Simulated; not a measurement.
# C₁₀H₇F₃O₂: single points with varied inputs

How do the results and run time of C₁₀H₇F₃O₂ respond when the settings are drawn wide?

The runs use an electronic-structure code, Gaussian basis; the settings change from run to run.

## Step 1: The geometry

An earlier PBE0-D4 in a triple-zeta def2 set relaxation fixed the geometry.

SMILES `O=C(CC(=O)C(F)(F)F)c1ccccc1`, 22 atoms, charge 0, spin multiplicity 1.

Atoms are counted from 1 here; the program's logs count them from 0.

Bond lengths: O1–C2 1.207 Å, C2–C3 1.525 Å, C2–C10 1.484 Å, C3–C4 1.503 Å, C3–H16 1.094 Å, C3–H17 1.093 Å, C4–O5 1.193 Å, C4–C6 1.548 Å, C6–F7 1.344 Å, C6–F8 1.334 Å, C6–F9 1.318 Å, C10–C11 1.393 Å, C10–C15 1.394 Å, C11–C12 1.385 Å, C11–H18 1.083 Å, C12–C13 1.387 Å, C12–H19 1.084 Å, C13–C14 1.389 Å and more. Angles: O1–C2–C3 120.1°, O1–C2–C10 122.1°, C3–C2–C10 117.9°, C2–C3–C4 110.1°, C2–C3–H16 109.7°, C2–C3–H17 109.3°, C4–C3–H16 111.0°, C4–C3–H17 108.1°, H16–C3–H17 108.5°, C3–C4–O5 124.5°, C3–C4–C6 115.8°, O5–C4–C6 119.6°, C4–C6–F7 107.8°, C4–C6–F8 111.9°, C4–C6–F9 112.1°, F7–C6–F8 107.3°, F7–C6–F9 108.6°, F8–C6–F9 108.9° and more.

## Step 2: SPW92/aug-pcseg-2

Set apart from the defaults: high accuracy, the search for lower states set to full.

Contents of in.yaml:

```yaml
crystal:
  periodic: [false, false, false]
  atoms:
    - {symbol: O, position_ang: [-1.997603, 0.035073, 0.161544]}
    - {symbol: C, position_ang: [-0.816418, 0.277516, 0.101484]}
    - {symbol: C, position_ang: [-0.329793, 1.536736, -0.606982]}
    - {symbol: C, position_ang: [-1.493240, 2.272696, -1.210448]}
    - {symbol: O, position_ang: [-2.069073, 3.174962, -0.684016]}
    - {symbol: C, position_ang: [-1.897420, 1.838509, -2.640786]}
    - {symbol: F, position_ang: [-1.052820, 2.428537, -3.504190]}
    - {symbol: F, position_ang: [-1.783205, 0.520175, -2.811059]}
    - {symbol: F, position_ang: [-3.127332, 2.203562, -2.941661]}
    - {symbol: C, position_ang: [0.201954, -0.611220, 0.712995]}
    - {symbol: C, position_ang: [1.564106, -0.322382, 0.684033]}
    - {symbol: C, position_ang: [2.472519, -1.184796, 1.275419]}
    - {symbol: C, position_ang: [2.025017, -2.341297, 1.896164]}
    - {symbol: C, position_ang: [0.667552, -2.635962, 1.927955]}
    - {symbol: C, position_ang: [-0.239847, -1.775088, 1.340898]}
    - {symbol: H, position_ang: [0.405220, 1.269799, -1.371451]}
    - {symbol: H, position_ang: [0.150412, 2.196877, 0.119217]}
    - {symbol: H, position_ang: [1.926241, 0.578747, 0.203848]}
    - {symbol: H, position_ang: [3.531001, -0.954428, 1.251925]}
    - {symbol: H, position_ang: [2.736602, -3.016718, 2.357197]}
    - {symbol: H, position_ang: [0.319865, -3.540306, 2.413318]}
    - {symbol: H, position_ang: [-1.303138, -1.981191, 1.353296]}
basis:
  gaussian: {orbitals: aug-pcseg-2}
hamiltonian: {xc: {name: SPW92}}
accuracy: high
scf: {lower_state_search: full}
output: {forces: true}
```

Started as:

```console
$ dft run in.yaml --threads 11 --pin off --events-out ev --progress --plain --max-ram 174080MiB --backend cuda --devices 0, --max-vram 75GiB
```

Log, cut to the lines that bear on the results:

```text
Functional definition: SPW92
  name "SPW92"
  cite "Dirac, Proc. Camb. Phil. Soc. 26, 376 (1930) doi:10.1017/S0305004100016108"
  cite "Slater, Phys. Rev. 81, 385 (1951) doi:10.1103/PhysRev.81.385"
  cite "Perdew & Wang, Phys. Rev. B 45, 13244 (1992) doi:10.1103/PhysRevB.45.13244"
[...]
12553 factors; integrals over basis functions are off by at most 2.3e-8 eV
[...]
mean field -22561.54353381 eV, -829.1214321042 hartree, gradient 4.1e-8 eV, S^2 0.000000; 0 other end points of the search recorded, 6 dependent functions left out
[...]
reference -22561.54354473 eV, -829.1214325055 hartree; 55, 55 occupied and 790, 790 virtual orbitals, 12553 factors
Total energy: -22561.54354473 eV, -829.1214325055 hartree
Atom 0 at    -1.997603     0.035073     0.161544 Å, force    -0.425009    -0.102890     0.008331 eV/Å
Atom 1 at    -0.816418     0.277516     0.101484 Å, force     0.580359     0.077343    -0.029622 eV/Å
Atom 2 at    -0.329793     1.536736    -0.606982 Å, force    -0.594222    -0.154964    -0.058253 eV/Å
Atom 3 at    -1.493240     2.272696    -1.210448 Å, force     0.385354    -0.482127    -0.173872 eV/Å
Atom 4 at    -2.069073     3.174962    -0.684016 Å, force    -0.243366     0.321347     0.188556 eV/Å
Atom 5 at    -1.897420     1.838509    -2.640786 Å, force     0.004209    -0.006179     0.162304 eV/Å
Atom 6 at    -1.052820     2.428537    -3.504190 Å, force     0.061881     0.040902    -0.009093 eV/Å
Atom 7 at    -1.783205     0.520175    -2.811059 Å, force     0.032158    -0.076452     0.051058 eV/Å
Atom 8 at    -3.127332     2.203562    -2.941661 Å, force    -0.011900     0.036459     0.034042 eV/Å
Atom 9 at     0.201954    -0.611220     0.712995 Å, force    -0.098849     0.119264    -0.079610 eV/Å
Atom 10 at     1.564106    -0.322382     0.684033 Å, force    -0.126197    -0.338143     0.181677 eV/Å
Atom 11 at     2.472519    -1.184796     1.275419 Å, force    -0.389771    -0.067090     0.002305 eV/Å
Atom 12 at     2.025017    -2.341297     1.896164 Å, force    -0.252256     0.230757    -0.162203 eV/Å
Atom 13 at     0.667552    -2.635962     1.927955 Å, force     0.125368     0.347805    -0.185142 eV/Å
Atom 14 at    -0.239847    -1.775088     1.340898 Å, force     0.407668     0.075965    -0.002273 eV/Å
Atom 15 at     0.405220     1.269799    -1.371451 Å, force     0.252386    -0.109605    -0.245852 eV/Å
Atom 16 at     0.150412     2.196877     0.119217 Å, force     0.155715     0.206390     0.236133 eV/Å
Atom 17 at     1.926241     0.578747     0.203848 Å, force     0.090875     0.338078    -0.188861 eV/Å
Atom 18 at     3.531001    -0.954428     1.251925 Å, force     0.335977     0.070087    -0.006440 eV/Å
Atom 19 at     2.736602    -3.016718     2.357197 Å, force     0.224837    -0.213269     0.146031 eV/Å
Atom 20 at     0.319865    -3.540306     2.413318 Å, force    -0.110529    -0.287863     0.153821 eV/Å
Atom 21 at    -1.303138    -1.981191     1.353296 Å, force    -0.404689    -0.025815    -0.023038 eV/Å
Dipole moment:     1.038557    -0.481877     0.329390 e Å
```

Wall time 19 s (1 × H100 with 11 threads of AMD EPYC 7R13, shared host); peak host memory 3.6 GiB.

Largest force 0.641 eV/Å, dipole 5.72 D.

## Step 3: wB97X-V/aug-cc-pVTZ

Options: finite nuclei, high accuracy.

in.yaml, as its differences from that of step 2:

```diff
@@ -26,6 +26,5 @@
 basis:
-  gaussian: {orbitals: aug-pcseg-2}
-hamiltonian: {xc: {name: SPW92}}
+  gaussian: {orbitals: aug-cc-pVTZ, nuclear_model: gaussian}
+hamiltonian: {xc: {name: wB97X-V}}
 accuracy: high
-scf: {lower_state_search: full}
 output: {forces: true}
```

The command is unchanged.

Log, cut to the lines that bear on the results:

```text
Functional definition: wB97X-V
  name "wB97X-V"
  cite "Mardirossian & Head-Gordon, Phys. Chem. Chem. Phys. 16, 9904 (2014) doi:10.1039/C3CP54374A"
  cite "Becke, J. Chem. Phys. 107, 8554 (1997) doi:10.1063/1.475007"
  cite "Vydrov & Van Voorhis, J. Chem. Phys. 133, 244103 (2010) doi:10.1063/1.3521275"
[...]
      + integral(e_c_pw_opposite_spin*poly(b97_u_opposite, cos0, cos1)) + vv10(b, c)
12808 factors; integrals over basis functions are off by at most 1.2e-7 eV
1314 factors; integrals over basis functions are off by at most 2.1e-9 eV
[...]
mean field -22730.02310169 eV, -835.3129420241 hartree, gradient 4.2e-8 eV, S^2 0.000000; 0 other end points of the search recorded, 0 dependent functions left out
[...]
reference -22730.02310124 eV, -835.3129420077 hartree; 55, 55 occupied and 796, 796 virtual orbitals, 12808 factors
Total energy: -22730.02310124 eV, -835.3129420077 hartree
[...]
Atom 12 at     2.025017    -2.341297     1.896164 Å, force     0.068910    -0.062418     0.039602 eV/Å
Atom 13 at     0.667552    -2.635962     1.927955 Å, force    -0.011328    -0.126633     0.073936 eV/Å
Atom 14 at    -0.239847    -1.775088     1.340898 Å, force    -0.124897     0.037950    -0.038266 eV/Å
Atom 15 at     0.405220     1.269799    -1.371451 Å, force     0.003643    -0.002541    -0.025512 eV/Å
Atom 16 at     0.150412     2.196877     0.119217 Å, force     0.004358     0.007151     0.013354 eV/Å
Atom 17 at     1.926241     0.578747     0.203848 Å, force     0.026590     0.026483    -0.013778 eV/Å
Atom 18 at     3.531001    -0.954428     1.251925 Å, force     0.029494     0.006771    -0.001949 eV/Å
Atom 19 at     2.736602    -3.016718     2.357197 Å, force     0.018367    -0.018429     0.013776 eV/Å
Atom 20 at     0.319865    -3.540306     2.413318 Å, force    -0.007842    -0.023884     0.013289 eV/Å
Atom 21 at    -1.303138    -1.981191     1.353296 Å, force    -0.024290    -0.024296     0.012134 eV/Å
Dipole moment:     1.038032    -0.457431     0.317010 e Å
```

Run time: 25 s. Hardware: 1 × H100 with 11 threads of AMD EPYC 7R13, shared host; peak host memory 4 GiB.

Largest force 0.362 eV/Å, dipole 5.66 D.

## Step 4: PBE0-DH/ANO-RCC-VTZP

Options: atoms shaken by 0.08 Å.

Contents of in.yaml:

```yaml
crystal:
  periodic: [false, false, false]
  atoms:
    - {symbol: O, position_ang: [-2.110256, 0.022658, 0.073807]}
    - {symbol: C, position_ang: [-0.733217, 0.394841, 0.036824]}
    - {symbol: C, position_ang: [-0.178675, 1.371662, -0.671993]}
    - {symbol: C, position_ang: [-1.479349, 2.336439, -1.126102]}
    - {symbol: O, position_ang: [-2.021229, 3.323377, -0.548735]}
    - {symbol: C, position_ang: [-1.841111, 1.854284, -2.635707]}
    - {symbol: F, position_ang: [-1.078398, 2.481252, -3.422944]}
    - {symbol: F, position_ang: [-1.981791, 0.415123, -2.782784]}
    - {symbol: F, position_ang: [-3.156493, 2.158871, -2.941394]}
    - {symbol: C, position_ang: [0.241789, -0.567417, 0.601467]}
    - {symbol: C, position_ang: [1.580155, -0.350562, 0.837582]}
    - {symbol: C, position_ang: [2.585907, -1.365185, 1.297050]}
    - {symbol: C, position_ang: [2.016652, -2.349391, 1.813817]}
    - {symbol: C, position_ang: [0.725936, -2.523159, 1.982687]}
    - {symbol: C, position_ang: [-0.333121, -1.578065, 1.270400]}
    - {symbol: H, position_ang: [0.414223, 1.147300, -1.336394]}
    - {symbol: H, position_ang: [0.147569, 2.166105, 0.142136]}
    - {symbol: H, position_ang: [1.890049, 0.649205, 0.226768]}
    - {symbol: H, position_ang: [3.695829, -1.000098, 1.269258]}
    - {symbol: H, position_ang: [2.685354, -2.936270, 2.373698]}
    - {symbol: H, position_ang: [0.424871, -3.551467, 2.437329]}
    - {symbol: H, position_ang: [-1.381131, -2.030620, 1.393313]}
basis:
  gaussian: {orbitals: ANO-RCC-VTZP}
hamiltonian: {xc: {name: PBE0-DH}}
```

Launched as before.

Log, cut to the lines that bear on the results:

```text
Functional definition: PBE0-DH
  name "PBE0-DH"
  cite "Brémond & Adamo, J. Chem. Phys. 135, 024106 (2011) doi:10.1063/1.3604569"
  cite "Perdew, Burke & Ernzerhof, Phys. Rev. Lett. 77, 3865 (1996) doi:10.1103/PhysRevLett.77.3865"
[...]
3252 factors; integrals over basis functions are off by at most 1.1e-3 eV
[...]
mean field -22707.96644700 eV, -834.5023749146 hartree, gradient 5.9e-6 eV, S^2 0.000000; 0 other end points of the search recorded, 0 dependent functions left out
15 core orbitals not correlated: weight in the atoms' cores, before any rotation towards them, 1.000 or more for the frozen orbitals, at most 0.000 for the correlated occupied ones
reference -22707.96649382 eV, -834.5023766352 hartree; 40, 40 occupied and 493, 493 virtual orbitals, 3252 factors
second order -95.74158383 eV of doubles, -0.00000000 eV of singles
Total energy: -22719.93419179 eV, -834.9421814239 hartree
Relativity: scalar
```

Run time: 11 s. Hardware: 1 × H100 with 11 threads of AMD EPYC 7R13, shared host; peak host memory 4.8 GiB.

## Step 5: HSE06/aug-pcseg-2

This run has unrestricted orbitals.

Contents of in.yaml:

```yaml
crystal:
  periodic: [false, false, false]
  atoms:
    - {symbol: O, position_ang: [-1.997603, 0.035073, 0.161544]}
    - {symbol: C, position_ang: [-0.816418, 0.277516, 0.101484]}
    - {symbol: C, position_ang: [-0.329793, 1.536736, -0.606982]}
    - {symbol: C, position_ang: [-1.493240, 2.272696, -1.210448]}
    - {symbol: O, position_ang: [-2.069073, 3.174962, -0.684016]}
    - {symbol: C, position_ang: [-1.897420, 1.838509, -2.640786]}
    - {symbol: F, position_ang: [-1.052820, 2.428537, -3.504190]}
    - {symbol: F, position_ang: [-1.783205, 0.520175, -2.811059]}
    - {symbol: F, position_ang: [-3.127332, 2.203562, -2.941661]}
    - {symbol: C, position_ang: [0.201954, -0.611220, 0.712995]}
    - {symbol: C, position_ang: [1.564106, -0.322382, 0.684033]}
    - {symbol: C, position_ang: [2.472519, -1.184796, 1.275419]}
    - {symbol: C, position_ang: [2.025017, -2.341297, 1.896164]}
    - {symbol: C, position_ang: [0.667552, -2.635962, 1.927955]}
    - {symbol: C, position_ang: [-0.239847, -1.775088, 1.340898]}
    - {symbol: H, position_ang: [0.405220, 1.269799, -1.371451]}
    - {symbol: H, position_ang: [0.150412, 2.196877, 0.119217]}
    - {symbol: H, position_ang: [1.926241, 0.578747, 0.203848]}
    - {symbol: H, position_ang: [3.531001, -0.954428, 1.251925]}
    - {symbol: H, position_ang: [2.736602, -3.016718, 2.357197]}
    - {symbol: H, position_ang: [0.319865, -3.540306, 2.413318]}
    - {symbol: H, position_ang: [-1.303138, -1.981191, 1.353296]}
basis:
  gaussian: {orbitals: aug-pcseg-2}
magnetization: {spin_polarized: true, initial_magnetization: 0}
hamiltonian: {xc: {name: HSE06}}
```

The command is unchanged.

Log, cut to the lines that bear on the results:

```text
Functional definition: HSE06
  name "HSE06"
  cite "Heyd, Scuseria & Ernzerhof, J. Chem. Phys. 118, 8207 (2003) doi:10.1063/1.1564060"
  cite "Krukau, Vydrov, Izmaylov & Scuseria, J. Chem. Phys. 125, 224106 (2006) doi:10.1063/1.2404663"
  cite "Heyd & Scuseria, J. Chem. Phys. 120, 7274 (2004) doi:10.1063/1.1668634"
  cite "Ernzerhof & Perdew, J. Chem. Phys. 109, 3313 (1998) doi:10.1063/1.476928"
  cite "Perdew, Burke & Ernzerhof, Phys. Rev. Lett. 77, 3865 (1996) doi:10.1103/PhysRevLett.77.3865"
  parent pbe
[...]
  # The whole range is PBE's own exchange, as in plane waves. The composition of these papers is wPBEh.
[...]
3422 factors; their error is unknown
289 factors; integrals over basis functions are off by at most 1.3e-6 eV
[...]
mean field -22711.79377868 eV, -834.6430267597 hartree, gradient 5.5e-5 eV, S^2 0.000000; 0 other end points of the search recorded, 6 dependent functions left out
reference -22711.79387980 eV, -834.6430304760 hartree; 55, 55 occupied and 790, 790 virtual orbitals, 3422 factors
Total energy: -22711.79387980 eV, -834.6430304760 hartree
```

It took 6.5 s on 1 × H100 with 11 threads of AMD EPYC 7R13, shared host; peak host memory 1.7 GiB.

⟨S²⟩ 0.000.

## Step 6: LC-wPBE/cc-pVTZ-DK

Options: coordinates scaled by 1.25, relativity set to scalar.

Contents of in.yaml:

```yaml
crystal:
  periodic: [false, false, false]
  atoms:
    - {symbol: O, position_ang: [-2.497004, 0.043841, 0.201930]}
    - {symbol: C, position_ang: [-1.020523, 0.346894, 0.126855]}
    - {symbol: C, position_ang: [-0.412241, 1.920920, -0.758728]}
    - {symbol: C, position_ang: [-1.866551, 2.840870, -1.513061]}
    - {symbol: O, position_ang: [-2.586341, 3.968702, -0.855020]}
    - {symbol: C, position_ang: [-2.371776, 2.298136, -3.300983]}
    - {symbol: F, position_ang: [-1.316024, 3.035671, -4.380237]}
    - {symbol: F, position_ang: [-2.229006, 0.650218, -3.513824]}
    - {symbol: F, position_ang: [-3.909165, 2.754453, -3.677077]}
    - {symbol: C, position_ang: [0.252442, -0.764025, 0.891244]}
    - {symbol: C, position_ang: [1.955132, -0.402978, 0.855041]}
    - {symbol: C, position_ang: [3.090649, -1.480995, 1.594274]}
    - {symbol: C, position_ang: [2.531271, -2.926622, 2.370204]}
    - {symbol: C, position_ang: [0.834440, -3.294952, 2.409944]}
    - {symbol: C, position_ang: [-0.299809, -2.218860, 1.676123]}
    - {symbol: H, position_ang: [0.506526, 1.587249, -1.714314]}
    - {symbol: H, position_ang: [0.188015, 2.746097, 0.149021]}
    - {symbol: H, position_ang: [2.407801, 0.723433, 0.254810]}
    - {symbol: H, position_ang: [4.413751, -1.193035, 1.564906]}
    - {symbol: H, position_ang: [3.420752, -3.770897, 2.946496]}
    - {symbol: H, position_ang: [0.399831, -4.425382, 3.016648]}
    - {symbol: H, position_ang: [-1.628922, -2.476489, 1.691620]}
basis:
  gaussian: {orbitals: cc-pVTZ-DK}
hamiltonian: {xc: {name: LC-wPBE}, pseudopotentials: {relativity: scalar}}
output: {forces: true}
```

The command is unchanged.

Log, cut to the lines that bear on the results:

```text
Functional definition: LC-wPBE
  name "LC-wPBE"
  cite "Vydrov & Scuseria, J. Chem. Phys. 125, 234109 (2006) doi:10.1063/1.2409292"
  cite "Heyd & Scuseria, J. Chem. Phys. 120, 7274 (2004) doi:10.1063/1.1668634"
  cite "Ernzerhof & Perdew, J. Chem. Phys. 109, 3313 (1998) doi:10.1063/1.476928"
  cite "Perdew, Burke & Ernzerhof, Phys. Rev. Lett. 77, 3865 (1996) doi:10.1103/PhysRevLett.77.3865"
  parent pbe
[...]
2842 factors; their error is unknown
828 factors; integrals over basis functions are off by at most 3.4e-5 eV
[...]
mean field -22703.41609308 eV, -834.3351524927 hartree, gradient 6.7e-5 eV, S^2 0.000000; 0 other end points of the search recorded, 0 dependent functions left out
[...]
reference -22703.41609309 eV, -834.3351524930 hartree; 55, 55 occupied and 493, 493 virtual orbitals, 2842 factors
Total energy: -22703.41609309 eV, -834.3351524930 hartree
Relativity: scalar
[...]
Atom 12 at     2.531271    -2.926622     2.370204 Å, force    -1.884085     1.848438    -1.258962 eV/Å
Atom 13 at     0.834440    -3.294952     2.409944 Å, force     0.894215     2.495626    -1.342893 eV/Å
Atom 14 at    -0.299809    -2.218860     1.676123 Å, force     2.450808     0.568427    -0.086000 eV/Å
Atom 15 at     0.506526     1.587249    -1.714314 Å, force    -3.520376     1.127927     3.211720 eV/Å
Atom 16 at     0.188015     2.746097     0.149021 Å, force    -2.432892    -2.839370    -3.183577 eV/Å
Atom 17 at     2.407801     0.723433     0.254810 Å, force    -1.678720    -4.158491     2.215552 eV/Å
Atom 18 at     4.413751    -1.193035     1.564906 Å, force    -4.925538    -1.047169     0.093133 eV/Å
Atom 19 at     3.420752    -3.770897     2.946496 Å, force    -3.293452     3.130684    -2.135993 eV/Å
Atom 20 at     0.399831    -4.425382     3.016648 Å, force     1.592595     4.212298    -2.262904 eV/Å
Atom 21 at    -1.628922    -2.476489     1.691620 Å, force     4.935052     0.998789    -0.082960 eV/Å
Dipole moment:     1.527217    -0.627255     0.801209 e Å
```

Wall time 3.7 s (1 × H100 with 11 threads of AMD EPYC 7R13, shared host); peak host memory 1.2 GiB.

Largest force 12.916 eV/Å, dipole 8.81 D.

## Step 7: B3LYP5/x2c-TZVPPall

Options: unrestricted orbitals, coordinates scaled by 0.96, high accuracy, the search for lower states set to light.

Contents of in.yaml:

```yaml
crystal:
  periodic: [false, false, false]
  atoms:
    - {symbol: O, position_ang: [-1.917699, 0.033670, 0.155082]}
    - {symbol: C, position_ang: [-0.783761, 0.266415, 0.097425]}
    - {symbol: C, position_ang: [-0.316601, 1.475267, -0.582703]}
    - {symbol: C, position_ang: [-1.433511, 2.181788, -1.162030]}
    - {symbol: O, position_ang: [-1.986310, 3.047963, -0.656655]}
    - {symbol: C, position_ang: [-1.821524, 1.764969, -2.535155]}
    - {symbol: F, position_ang: [-1.010707, 2.331395, -3.364022]}
    - {symbol: F, position_ang: [-1.711877, 0.499368, -2.698616]}
    - {symbol: F, position_ang: [-3.002239, 2.115420, -2.823995]}
    - {symbol: C, position_ang: [0.193875, -0.586771, 0.684475]}
    - {symbol: C, position_ang: [1.501542, -0.309487, 0.656672]}
    - {symbol: C, position_ang: [2.373618, -1.137404, 1.224403]}
    - {symbol: C, position_ang: [1.944016, -2.247645, 1.820317]}
    - {symbol: C, position_ang: [0.640850, -2.530523, 1.850837]}
    - {symbol: C, position_ang: [-0.230253, -1.704085, 1.287262]}
    - {symbol: H, position_ang: [0.389012, 1.219007, -1.316593]}
    - {symbol: H, position_ang: [0.144395, 2.109002, 0.114448]}
    - {symbol: H, position_ang: [1.849192, 0.555597, 0.195694]}
    - {symbol: H, position_ang: [3.389761, -0.916251, 1.201848]}
    - {symbol: H, position_ang: [2.627138, -2.896049, 2.262909]}
    - {symbol: H, position_ang: [0.307070, -3.398693, 2.316785]}
    - {symbol: H, position_ang: [-1.251012, -1.901943, 1.299164]}
basis:
  gaussian: {orbitals: x2c-TZVPPall}
magnetization: {spin_polarized: true, initial_magnetization: 0}
hamiltonian: {xc: {name: B3LYP5}}
accuracy: high
scf: {lower_state_search: light}
```

The command is unchanged.

Log, cut to the lines that bear on the results:

```text
Functional definition: B3LYP5
  name "B3LYP5"
  cite "Stephens, Devlin, Chabalowski & Frisch, J. Phys. Chem. 98, 11623 (1994) doi:10.1021/j100096a001"
  cite "Becke, Phys. Rev. A 38, 3098 (1988) doi:10.1103/PhysRevA.38.3098"
  cite "Lee, Yang & Parr, Phys. Rev. B 37, 785 (1988) doi:10.1103/PhysRevB.37.785"
  cite "Vosko, Wilk & Nusair, Can. J. Phys. 58, 1200 (1980) doi:10.1139/p80-159"
[...]
10063 factors; integrals over basis functions are off by at most 1.8e-7 eV
[...]
mean field -22738.90027047 eV, -835.6391719597 hartree, gradient 6.0e-8 eV, S^2 0.000000; 0 other end points of the search recorded, 0 dependent functions left out
reference -22738.90032798 eV, -835.6391740730 hartree; 55, 55 occupied and 508, 508 virtual orbitals, 10063 factors
Total energy: -22738.90032798 eV, -835.6391740730 hartree
Relativity: scalar
```

Run time: 11 s. Hardware: 1 × H100 with 11 threads of AMD EPYC 7R13, shared host; peak host memory 2.7 GiB.

⟨S²⟩ 0.000.

(Part 1 of 2 ends here.)
